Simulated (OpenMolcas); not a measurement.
**Pr⁴⁺ among point charges: CASSCF and CASPT2 levels and susceptibility**

How does a field of 12 point charges split the states of Pr⁴⁺, and what χT follows?

Method: state-averaged CASSCF and CASPT2, spin-orbit coupling by RASSI with atomic mean-field integrals. Code: OpenMolcas 26.06.

**1. The system**

```
Species                           : Pr⁴⁺ (praseodymium, Z = 59, 55 electrons)
Basis                             : ANO-RCC-VDZP [7s6p4d2f1g], 68 functions
Scalar Hamiltonian                : DKH2, point nucleus
Inactive shells                   : 1s 2s 2p 3s 3p 3d 4s 4p 4d 5s 5p
Active space                      : 1 electron in 7 orbitals (4f)
Some configurations of this space : 4f
Orbitals                          : optimised for the highest spin of each parity, averaged over all roots
```

Outer shells as boxes (Hund's rule):

4f
```
4f [↑ ][  ][  ][  ][  ][  ][  ]
```

The ion sits among 12 point charges of -1.5 e arranged as a cuboctahedron (Oh), 2.85 Å from the ion.

Each step is its own input file, run in one work folder so that later steps find the files of earlier ones. Labels, J, g values, rates, χT and fits are worked out afterwards by a script from the matrices that RASSI stores. The input lists half of the charges; inversion (Group=XYZ) makes the rest.

**2. GATEWAY and SEWARD: basis and integrals**

Contents of a.inp:

```
&GATEWAY
Coord
1

Pr 0.0 0.0 0.0
Basis=ANO-RCC-VDZP
Group=XYZ
NoMove
AngMom=0.0 0.0 0.0
AMFI
XField
6 Angstrom 0
2.015254 2.015254 0.000000 -1.500000
2.015254 -2.015254 0.000000 -1.500000
0.000000 2.015254 2.015254 -1.500000
0.000000 2.015254 -2.015254 -1.500000
2.015254 0.000000 2.015254 -1.500000
2.015254 0.000000 -2.015254 -1.500000
&SEWARD
```

Started as:

```console
$ OMP_NUM_THREADS=1 MOLCAS_MEM=2252 MOLCAS_PROJECT=a pymolcas a.inp > a.log
```

Standard output:

```text
Basis set label: PR.ANO-RCC...7S6P4D2F1G.

      Electronic valence basis set:
      ------------------
      Associated Effective Charge  59.000000 au
      Associated Actual Charge     59.000000 au
      Nuclear Model: Point charge

      Shell  nPrim  nBasis  Cartesian Spherical Contaminant
         s      25       7        X
         p      22       6        X
         d      15       4                 X
         f      11       2                 X
         g       4       1                 X
                  Relativistic Douglas-Kroll-Hess integrals:
                    - DKH order of Hamiltonian: 2
                    - DKH order of Properties : 0
                  Atomic mean-field integrals
```

**3. Reference wave functions, doublets of odd parity, 7 roots**

Contents of a.inp:

```
&RASSCF
FileOrb=start.orb
Symmetry=2
Spin=2
nActEl=1 0 0
Inactive=15 12
Ras2=0 7
CIRoot=7 7 1
SDav=7
CIMx=300
Iter=120 100
PrWF=0.3
OrbListing=Nothing
MaxOrb=0
>>> COPY $Project.JobIph JOB001
```

Started as:

```console
$ OMP_NUM_THREADS=1 MOLCAS_MEM=2252 MOLCAS_PROJECT=a pymolcas a.inp > a.log
```

start.orb holds the contracted functions of the basis, ordered by shell, or the orbitals of the step before.

Standard output, cut to the lines that bear on the results:

```text
[...]
      Number of active orbitals                  7
[...]
      Spin quantum number                      0.5
[...]
      Active orbitals                            0   7
[...]
      Number of CSFs                             7
      Number of root(s) required                 7
[...]
      Convergence after  9 iterations
[...]
      Natural orbitals and occupation numbers for root  1
      sym 2:   0.000000   0.000000   1.000000   0.000000  -0.000000   0.000000   0.000000
      Natural orbitals and occupation numbers for root  2
      sym 2:   1.000000   0.000000   0.000000   0.000000   0.000000   0.000000   0.000000
      Natural orbitals and occupation numbers for root  3
      sym 2:  -0.000000   0.000000   0.000000   1.000000  -0.000000   0.000000  -0.000000
::    RASSCF root number  1 Total energy:  -9240.47353643
::    RASSCF root number  2 Total energy:  -9240.47353643
::    RASSCF root number  3 Total energy:  -9240.47353643
::    RASSCF root number  4 Total energy:  -9240.47305165
::    RASSCF root number  5 Total energy:  -9240.47305165
::    RASSCF root number  6 Total energy:  -9240.47305165
::    RASSCF root number  7 Total energy:  -9240.47296642
```

**4. State interaction with spin-orbit coupling**

Contents of a.inp:

```
&RASSI
NrOfJobIphs=1 7
1 2 3 4 5 6 7
IphNames
JOB001
EJob
SpinOrbit
DIPRint=1.0
SOCoupling=1000.0
Subsets=2
Property=9
'ANGMOM' 1 'ANGMOM' 2 'ANGMOM' 3 'MLTPL  1' 1 'MLTPL  1' 2 'MLTPL  1' 3
'AMFI' 1 'AMFI' 2 'AMFI' 3
SOProperty=3
'ANGMOM' 1 'ANGMOM' 2 'ANGMOM' 3
```

Started as:

```console
$ OMP_NUM_THREADS=1 MOLCAS_MEM=2252 MOLCAS_PROJECT=a pymolcas a.inp > a.log
```

Standard output, cut to the lines that bear on the results:

```text
SPIN-FREE ENERGIES:
  (Shifted by EMIN (a.u.) =      -9240.4735364336)
 SF State       Relative EMIN(au)   Rel lowest level(eV)    D:o, cm**(-1)      L_eff
     1             0.0000000000        0.0000000000              0.0000         3.0
     2             0.0000000000        0.0000000000              0.0000         3.0
     3             0.0000000000        0.0000000000              0.0000         3.0
     4             0.0004847805        0.0131915491            106.3970         3.0
     5             0.0004847805        0.0131915491            106.3970         3.0
     6             0.0004847805        0.0131915491            106.3970         3.0
     7             0.0005700186        0.0155109964            125.1046         3.0
     Dipole printing threshold changed to   1.00000000E+00
Eigenvalues of complex Hamiltonian:
   -----------------------------------
  (Shifted by EMIN (a.u.) =      -9240.4735364336)
 SO State       Relative EMIN(au)   Rel lowest level(eV)    D:o, cm**(-1)     J-value
     1            -0.0080103125        0.0000000002              0.0000         2.4
     2            -0.0080103125        0.0000000002              0.0000         2.4
     3            -0.0080103125        0.0000000000              0.0000         1.4
     4            -0.0080103125        0.0000000000              0.0000         1.5
     5            -0.0076615414        0.0094905449             76.5464         2.0
     6            -0.0076615414        0.0094905449             76.5464         2.0
     7             0.0061344536        0.3848986922           3104.4173         2.8
     8             0.0061344536        0.3848986922           3104.4173         2.8
     9             0.0064503749        0.3934953489           3173.7540         2.9
    10             0.0064503749        0.3934953489           3173.7540         2.9
    11             0.0064503749        0.3934953490           3173.7540         2.7
[...]
```

Time for these steps: 1.3 s (1 thread, shared host).

States without spin-orbit coupling:

```
state  degeneracy  E (cm-1)  free-ion L (%)
  2T1           3         0         F (100)
  2T2           3       106         F (100)
  2A2           1       125         F (100)
```

With spin-orbit coupling:

```tsv
E (cm-1)	Degeneracy	Label	2S+1	J	abs mJ (%)	g
0.0	4	Γ8	2	2.50	1/2 (50)	
76.5	2	Γ7	2	2.50	3/2 (83)	1.43 1.43 1.43
3104	2	Γ6	2	3.50	1/2 (58)	2.67 2.67 2.67
3174	4	Γ8	2	3.50	3/2 (37)	
3222	2	Γ7	2	3.50	5/2 (75)	3.43 3.43 3.43
```

Principal g values are given for doublets only; a zero marks a field direction without first-order Zeeman splitting.

Powder χT (cm³ K/mol): 0.50 at 2 K, 0.52 at 5 K, 0.55 at 10 K, 0.60 at 20 K, 0.71 at 50 K, 0.77 at 100 K, 0.79 at 150 K, 0.80 at 200 K, 0.80 at 250 K, 0.81 at 300 K.

Stevens parameters of the J = 5/2 multiplet, 77 cm⁻¹ wide (cm⁻¹): B40 = -2.126e-01, B44 = -1.063e+00.

Orbitals of the lowest block (energies include the constant potential of the surroundings):

```
shell     space  energy (hartree)  mean occupation  ⟨r²⟩ (bohr²)
   1s  inactive        -1547.6143            2.000      0.000755
   2s  inactive         -252.0447            2.000        0.0124
   2p  inactive         -225.5183            6.000       0.00995
   3s  inactive          -55.1297            2.000        0.0840
   3p  inactive          -46.4912            6.000        0.0840
   3d  inactive          -34.1859           10.000        0.0717
   4s  inactive          -10.5923            2.000         0.433
   4p  inactive           -7.6354            6.000         0.485
   4d  inactive           -3.2296           10.000         0.597
   4f      RAS2                              1.000          1.03
   5s  inactive           -0.0334            2.000          2.41
   5p  inactive            0.8516            6.000          2.94
```

**5. CASPT2: IPEA 0.25, imaginary shift 0.1 (closed shells correlated: 5s 5p)**

Contents of a.inp:

```
>>> COPY JOB001 $Project.JobIph
&CASPT2
Multistate=7 1 2 3 4 5 6 7
NoMult
Frozen=14 9
IPEA=0.25
Imaginary=0.1
MaxIter=60
WThr=0.0 0.3 0.05
PrWF=0.5
NoMix
```

Standard output:

```text
Orbital specifications:
      -----------------------

      Symmetry species                           1   2
                                                ag  au
      Frozen orbitals                           14   9
      Inactive orbitals                          1   3
      Active orbitals                            0   7
      Secondary orbitals                        21  13
      Deleted orbitals                           0   0
      Number of basis functions                 36  32
Type of calculation                        SS-CASPT2
      Fock operator                              state-specific
      IPEA shift                                 0.25
      Real shift                                 0.00
      Imaginary shift                            0.10
      The input orbitals will be transformed to quasi-canonical
Reference energy:       -9240.4735364336
      E2 (Non-variational):      -0.1651424120
      Shift correction:          -0.0001445580
      E2 (Variational):          -0.1652869700
      Total energy:           -9240.6388234037
      Residual norm:              0.0000002853
      Reference weight:           0.95476
      Contributions to the CASPT2 correlation energy
      Active & Virtual Only:          0.0000000000
      One Inactive Excited:          -0.0212048333
      Two Inactive Excited:          -0.1439375787
Reference energy:       -9240.4735364336
      E2 (Non-variational):      -0.1650834910
      Shift correction:          -0.0001442763
      E2 (Variational):          -0.1652277674
      Total energy:           -9240.6387642010
      Residual norm:              0.0000002768
      Reference weight:           0.95481
      Contributions to the CASPT2 correlation energy
      Active & Virtual Only:          0.0000000000
      One Inactive Excited:          -0.0211466091
      Two Inactive Excited:          -0.1439368819
::    CASPT2 Root  1     Total energy:  -9240.63882340
::    CASPT2 Root  2     Total energy:  -9240.63876420
::    CASPT2 Root  3     Total energy:  -9240.63892421
::    CASPT2 Root  4     Total energy:  -9240.63829321
::    CASPT2 Root  5     Total energy:  -9240.63840963
::    CASPT2 Root  6     Total energy:  -9240.63838462
::    CASPT2 Root  7     Total energy:  -9240.63758343
```

This run: 1 s of run time, 1 thread, shared host.

SS-CASPT2: lowest energy less the reference's lowest, -0.1653 hartree; reference weights 0.955.

Spin-free states, with their symmetry labels:

```
state  degeneracy  E (cm-1)  free-ion L (%)
  2T1           3         0         F (100)
  2T2           3       104         F (100)
  2A2           1       275         F (100)
```

With spin-orbit coupling:

```json
{"E (cm-1)": "0", "Degeneracy": "4", "Label": "Γ8", "2S+1": "2", "J": "2.50", "abs mJ (%)": "1/2 (50)", "g": ""}
{"E (cm-1)": "140", "Degeneracy": "2", "Label": "Γ7", "2S+1": "2", "J": "2.50", "abs mJ (%)": "3/2 (83)", "g": "1.46 1.46 1.46"}
{"E (cm-1)": "3110", "Degeneracy": "2", "Label": "Γ6", "2S+1": "2", "J": "3.50", "abs mJ (%)": "1/2 (58)", "g": "2.67 2.67 2.67"}
{"E (cm-1)": "3170", "Degeneracy": "4", "Label": "Γ8", "2S+1": "2", "J": "3.50", "abs mJ (%)": "3/2 (37)", "g": ""}
{"E (cm-1)": "3310", "Degeneracy": "2", "Label": "Γ7", "2S+1": "2", "J": "3.50", "abs mJ (%)": "5/2 (75)", "g": "3.46 3.46 3.46"}
```

Powder χT (cm³ K/mol): 0.50 at 2 K, 0.51 at 5 K, 0.52 at 10 K, 0.55 at 20 K, 0.64 at 50 K, 0.73 at 100 K, 0.76 at 150 K, 0.78 at 200 K, 0.79 at 250 K, 0.80 at 300 K.

**6. The methods side by side**

A. CASSCF
B. SS-CASPT2, IPEA 0.25, imaginary shift 0.1 (closed shells correlated: 5s 5p)

```
method  ground state  first state of that spin (cm-1)  first gap with spin-orbit (cm-1)  χT at 300 K
     A           2T1                        2T2 106.4                              76.5         0.81
     B           2T1                        2T2 104.2                             138.1         0.80
```

**7. Results**

| quantity | value |
| --- | --- |
| method | SS-CASPT2, IPEA 0.25, imaginary shift 0.1 (closed shells correlated: 5s 5p) |
| spin-free ground state | 2T1, 3-fold in its orbital part |
| first state of the same spin within the active space | 2T2 at 104 cm⁻¹ |
| lowest level | 4-fold Γ8 |
| next level | 138.1 cm⁻¹ |
| χT at 300 K | 0.80 cm³ K/mol |
| effective moment at 300 K | 2.53 μB |

Cost by method:

```
                                              method  time of its own steps  time with the reference
                                           A. CASSCF                  1.3 s                    1.3 s
B. SS-CASPT2, IPEA 0.25, imaginary shift 0.1, +5s 5p                    1 s                    2.3 s
```

Times are of one thread on a shared host.

In words: The spin-free ground state (2T1) comes to 100 % from free-ion F terms and keeps the highest spin of the shell. CASPT2 does not keep the components of a term degenerate, and the means are used. This is an electrostatic model: the charges have no orbitals.

Run times: of two timed runs behind this, the shorter took 1 s of wall time and the longer 1.3 s, on one thread (processor not recorded).
